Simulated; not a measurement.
# BGeH5O: inputs that go wrong

Aim: try 3 inputs for BGeH5O as typed, read how each ends, and find what has to change.

Computed with an electronic-structure code, Gaussian basis. Level: the settings change from run to run.

## Step 1: The molecule

The structure was relaxed beforehand with PBE0-D4 in a triple-zeta def2 set.

SMILES `O[BH][GeH3]`, 8 atoms, charge 0, spin multiplicity 1.

Atoms are counted from 1 here; the program's logs count them from 0.

Bond lengths: O1–B2 1.348 Å, O1–H4 0.962 Å, B2–Ge3 2.071 Å, B2–H5 1.204 Å, Ge3–H6 1.539 Å, Ge3–H7 1.542 Å, Ge3–H8 1.542 Å. Angles: B2–O1–H4 113.7°, O1–B2–Ge3 118.7°, O1–B2–H5 119.7°, Ge3–B2–H5 121.6°, B2–Ge3–H6 113.6°, B2–Ge3–H7 110.4°, B2–Ge3–H8 110.4°, H6–Ge3–H7 107.9°, H6–Ge3–H8 107.9°, H7–Ge3–H8 106.3°.

## Step 2: Input 1

The input, in.yaml:

```yaml
crystal:
  periodic: [false, false, false]
  atoms:
    - {symbol: O, position_ang: [-1.106569, 0.230402, -0.486316]}
    - {symbol: B, position_ang: [-0.177987, 0.170239, -0.463306]}
    - {symbol: Ge, position_ang: [0.420719, -0.197991, 0.594678]}
    - {symbol: H, position_ang: [-1.184330, 0.391073, -0.891930]}
    - {symbol: H, position_ang: [0.169928, 0.315734, -1.064123]}
    - {symbol: H, position_ang: [-0.096355, -0.325410, 1.421110]}
    - {symbol: H, position_ang: [0.859083, -0.954062, 0.410272]}
    - {symbol: H, position_ang: [1.207349, 0.406494, 0.845411]}
basis:
  gaussian: {orbitals: def2-SVPD}
total_charge: 1
magnetization: {spin_polarized: true, initial_magnetization: 1}
hamiltonian: {xc: {name: PBE-QIDH}}
accuracy: high
scf: {lower_state_search: light}
output: {forces: true}
```

The run is started by

```console
dft run in.yaml --threads 2 --pin off --events-out ev --progress --plain --max-ram 4352MiB
```

What it wrote, shortened:

```text
Functional definition: PBE-QIDH
  name "PBE-QIDH"
  cite "Brémond, Sancho-García, Pérez-Jiménez & Adamo, J. Chem. Phys. 141, 031101 (2014) doi:10.1063/1.4890314"
  cite "Perdew, Burke & Ernzerhof, Phys. Rev. Lett. 77, 3865 (1996) doi:10.1103/PhysRevLett.77.3865"
[...]
2219 factors; integrals over basis functions are off by at most 4.2e-9 eV
[...]
mean field -59188.61244417 eV, -2175.1413878409 hartree, gradient 8.7e-8 eV, S^2 0.755259; 0 other end points of the search recorded, 0 dependent functions left out
11 core orbitals not correlated: weight in the atoms' cores, before any rotation towards them, 0.999 or more for the frozen orbitals, at most 0.000 for the correlated occupied ones
reference -59188.61244632 eV, -2175.1413879197 hartree; 14, 13 occupied and 96, 97 virtual orbitals, 2219 factors
second order -16.17551584 eV of doubles, -0.00000000 eV of singles
[...]
Total energy: -59194.00428493 eV, -2175.3395343340 hartree
Atom 0 at    -1.106569     0.230402    -0.486316 Å, force   -22.997638   -88.226997   232.721918 eV/Å
Atom 1 at    -0.177987     0.170239    -0.463306 Å, force    20.727005     0.833421    -4.214917 eV/Å
Atom 2 at     0.420719    -0.197991     0.594678 Å, force    -0.097415    17.203598    23.799368 eV/Å
Atom 3 at    -1.184330     0.391073    -0.891930 Å, force   -53.597608    94.928599  -238.966835 eV/Å
Atom 4 at     0.169928     0.315734    -1.064123 Å, force    25.415834     9.599320   -39.059977 eV/Å
Atom 5 at    -0.096355    -0.325410     1.421110 Å, force   -21.384590    -4.665840    31.865863 eV/Å
Atom 6 at     0.859083    -0.954062     0.410272 Å, force    27.739944   -49.080394   -13.208384 eV/Å
Atom 7 at     1.207349     0.406494     0.845411 Å, force    24.194469    19.408292     7.062964 eV/Å
Dipole moment:    -0.241304     0.141085    -0.445376 e Å
```

It took 24 s on 2 threads of INTEL XEON PLATINUM 8581C at 2.10GHz, shared host; peak memory 0.94 GiB.

**Diagnosis.** The run converged, but a converged run isn't a right one. The geometry is squeezed well below its size. The shortest distance is 0.44 Å (O1–H4), against 0.96 Å in the relaxed molecule. It also asks for charge 1 and multiplicity 2, another species or state than the molecule above. Its coordinates are also moved off the relaxed structure. Its energy is no property of the relaxed molecule. Cure: use the relaxed coordinates, and set charge and spin to those of the species named.

## Step 3: Input 2

The input, in.yaml:

```yaml
crystal:
  periodic: [false, false, false]
  atoms:
    - {symbol: O, position_ang: [-1.646680, 0.400003, -0.723684]}
    - {symbol: B, position_ang: [-0.309006, 0.253332, -0.804350]}
    - {symbol: Ge, position_ang: [0.730414, -0.343735, 0.884937]}
    - {symbol: H, position_ang: [-2.056129, 0.678947, -1.548490]}
    - {symbol: H, position_ang: [0.252869, 0.469842, -1.847435]}
    - {symbol: H, position_ang: [-0.167283, -0.564948, 2.114746]}
    - {symbol: H, position_ang: [1.491464, -1.656358, 0.610523]}
    - {symbol: H, position_ang: [1.796650, 0.705719, 1.258052]}
basis:
  gaussian: {orbitals: cc-pVTZ-PP, fitting: {mean_field: def2-universal-jkfit}}
total_charge: -1
magnetization: {spin_polarized: true, initial_magnetization: 1}
hamiltonian: {xc: {name: wB97X}}
output: {forces: true}
```

Launched as before.

What it wrote:

```text
Functional definition: wB97X
  name "wB97X"
  cite "Chai & Head-Gordon, J. Chem. Phys. 128, 084106 (2008) doi:10.1063/1.2834918"
  cite "Becke, J. Chem. Phys. 107, 8554 (1997) doi:10.1063/1.475007"
  parameter omega = 0.3/bohr
  parameter cx = 0.157706
  parameter cx1 = 0.726479
  parameter cx2 = 1.04760
  parameter cx3 = -5.70635
  parameter cx4 = 13.2794
  parameter css1 = -4.33879
  parameter css2 = 18.2308
  parameter css3 = -31.7430
  parameter css4 = 17.2901
  parameter cos1 = 2.37031
  parameter cos2 = -11.3995
  parameter cos3 = 6.58405
  parameter cos4 = -3.78132
  # The coefficients of nought are those of the uniform gas.
  exchange = spin_sum(e_x_unif_sr(omega)*poly(b97_u_x, 1 - cx, cx1, cx2, cx3, cx4)) + cx*exact_x_sr(omega)
      + exact_x_lr(omega)
  correlation = spin_sum(e_c_pw_same_spin*poly(b97_u_same, 1, css1, css2, css3, css4))
      + integral(e_c_pw_opposite_spin*poly(b97_u_opposite, 1, cos1, cos2, cos3, cos4))
Error: <dir> the basis set cc-pVTZ-PP has no functions for O
```

Run time: 0.05 s. Hardware: 2 threads of INTEL XEON PLATINUM 8581C at 2.10GHz, shared host.

What is wrong: The program refused the input. The basis set is misnamed or doesn't suit the job. It also asks for charge -1 and multiplicity 2, another species or state than the molecule above. Fix: name an orbital basis set that the library holds for every element here, and set charge and spin to those of the species named.

## Step 4: Input 3

The input, in.yaml:

```yaml
crystal:
  periodic: [false, false, false]
  atoms:
    - {symbol: O, position_ang: [-1.152676, 0.240002, -0.434211]}
    - {symbol: B, position_ang: [-0.185403, 0.151999, -0.563045]}
    - {symbol: Ge, position_ang: [0.511290, -0.240615, 0.530962]}
    - {symbol: H, position_ang: [-1.439290, 0.407368, -1.083943]}
    - {symbol: H, position_ang: [0.151721, 0.328890, -1.293205]}
    - {symbol: H, position_ang: [-0.100370, -0.395464, 1.268848]}
    - {symbol: H, position_ang: [0.894878, -0.993815, 0.427366]}
    - {symbol: H, position_ang: [1.257655, 0.494003, 0.754831]}
basis:
  gaussian: {orbitals: aug-cc-pVDZ}
hamiltonian: {xc: {name: PBE0}}
```

Same command.

What it wrote:

```text
Functional definition: PBE0
  name "PBE0"
  cite "Adamo & Barone, J. Chem. Phys. 110, 6158 (1999) doi:10.1063/1.478522"
  cite "Perdew, Burke & Ernzerhof, Phys. Rev. Lett. 77, 3865 (1996) doi:10.1103/PhysRevLett.77.3865"
  parent pbe
  parameter a = 0.25
  parameter kappa = 0.804
  parameter beta = 0.06672455060314922
  exchange = (1 - a)*pbe_x(kappa = kappa, mu = beta*pi^2/3) + a*exact_x
  correlation = pbe_c(beta = beta)
1196 factors; their error is unknown
mean field evaluation 1: about -59252.0916 eV, gradient 7.5e1 eV
mean field evaluation 2: about -59244.1535 eV, gradient 9.7e1 eV
mean field evaluation 4: about -59262.8410 eV, gradient 3.4e0 eV
mean field evaluation 8: about -59263.0944 eV, gradient 4.5e-2 eV
mean field -59263.09438143 eV, -2177.8785485495 hartree, gradient 1.8e-5 eV, S^2 0.000000; 0 other end points of the search recorded, 0 dependent functions left out
reference -59263.09445777 eV, -2177.8785513548 hartree; 25, 25 occupied and 102, 102 virtual orbitals, 1196 factors
Total energy: -59263.09445777 eV, -2177.8785513548 hartree
```

Wall time 1.4 s (2 threads of INTEL XEON PLATINUM 8581C at 2.10GHz, shared host).

Diagnosis: The run converged, but a converged run isn't a right one. The geometry is squeezed well below its size. The shortest distance is 0.73 Å (O1–H4), against 0.96 Å in the relaxed molecule. Its energy is no property of the relaxed molecule. To mend it, use the relaxed coordinates.

## Step 5: How the tries ended

| input | level | ended | cause | time |
| --- | --- | --- | --- | --- |
| 1 | PBE-QIDH/def2-SVPD | converged | the geometry is squeezed well below its size | 24 s |
| 2 | wB97X/cc-pVTZ-PP | refused | the basis set is misnamed or doesn't suit the job | 0.05 s |
| 3 | PBE0/aug-cc-pVDZ | converged | the geometry is squeezed well below its size | 1.4 s |

In words: 2 converged, 1 refused. A refusal costs next to no computing time. The dangerous case is the input that converges on a wrong geometry, charge, spin, basis or grid: often only a look at the input shows it.

Hardware for the timed runs behind this: 2 threads of Intel Xeon Platinum 8581C. The machines were shared, and the program was a development build.
